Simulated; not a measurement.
Cu3O2: band structure with LDA

Cu3O2:

```
CELL_PARAMETERS angstrom
-2.02298 2.02298 3.67362
2.02298 -2.02298 3.67362
2.02298 2.02298 -3.67362
ATOMIC_POSITIONS crystal
Cu 0.00000 0.00000 0.00000
Cu 0.75000 0.25000 0.50000
Cu 0.25000 0.75000 0.50000
O 0.50000 0.00000 0.50000
O 0.00000 0.50000 0.50000
```

The cell comes from a database or a generator and needn't be the stable form of this composition.

```json
{
  "Program": "unnamed code",
  "Task": "band structure",
  "Functional": "LDA",
  "Potentials or basis": "built-in PAW",
  "Cutoff": "420 eV (not typed: the program's choice for these potentials)",
  "k mesh": "9 × 9 × 9",
  "Occupations": "fermi-dirac, width 0.05 eV",
  "Spin": "no spin polarisation",
  "Path": "[[\"G\", \"X\", \"Y\", \"S\", \"G\", \"Z\", \"S1\", \"N\", \"P\", \"Y1\", \"Z\"], [\"X\", \"P\"]]",
  "Points for each segment of the path": "14"
}
```

```json
{
 "Pressure": "-11.8 GPa",
 "Band gap on the k mesh": "none (metal or under the smearing width)"
}
```

Stress tensor (GPa, compression positive):
```
 -9.04   0.00   0.00
  0.00  -9.04   0.00
  0.00   0.00 -17.38
```

Levels at the corners of the path, in eV from the Fermi level:
```tsv
point	band 31	band 32	band 33	band 34	band 35	band 36	band 37	band 38
Γ	-1.61	-1.44	-0.75	-0.75	0.38	0.48	5.12	5.12
X	-1.49	-0.43	-0.40	-0.22	0.51	1.26	3.57	3.64
Y	-1.51	-1.50	-0.65	-0.43	0.80	2.46	3.80	3.95
S	-1.73	-1.49	-1.16	-0.26	-0.20	3.00	4.06	5.71
Γ	-1.61	-1.44	-0.75	-0.75	0.38	0.48	5.12	5.12
Z	-1.71	-1.44	-1.27	-0.27	-0.27	3.21	4.64	6.25
S1	-1.73	-1.49	-1.16	-0.26	-0.20	3.00	4.06	5.71
N	-1.47	-1.27	-0.88	-0.52	-0.21	2.83	3.21	8.04
P	-1.26	-0.57	-0.57	-0.41	1.21	1.74	2.99	5.19
Y1	-1.51	-1.50	-0.65	-0.43	0.80	2.46	3.80	3.95
Z	-1.71	-1.44	-1.27	-0.27	-0.27	3.21	4.64	6.25
X	-1.49	-0.43	-0.40	-0.22	0.51	1.26	3.57	3.64
P	-1.26	-0.57	-0.57	-0.41	1.21	1.74	2.99	5.19
```

It took 18 s on 2 threads of Arm Neoverse V1, on a shared host, peak memory 0.45 GiB.

Caveat: the pressure holds a Pulay correction of +0.6 GPa for the finite cutoff; an odd number of electrons without spin polarisation forces a metal; a magnetic or distorted state may lie lower; the run has no spin polarisation; semilocal functionals often make such compounds metallic where correlation or magnetic order opens a gap, which also shifts bond lengths; the PAW data sets come from PBE, with cores solved anew for the run's functional, which leaves a small shift of forces and pressure. With open d or f shells a metallic result of LDA can be an artefact of self-interaction; +U or a hybrid may open a gap.
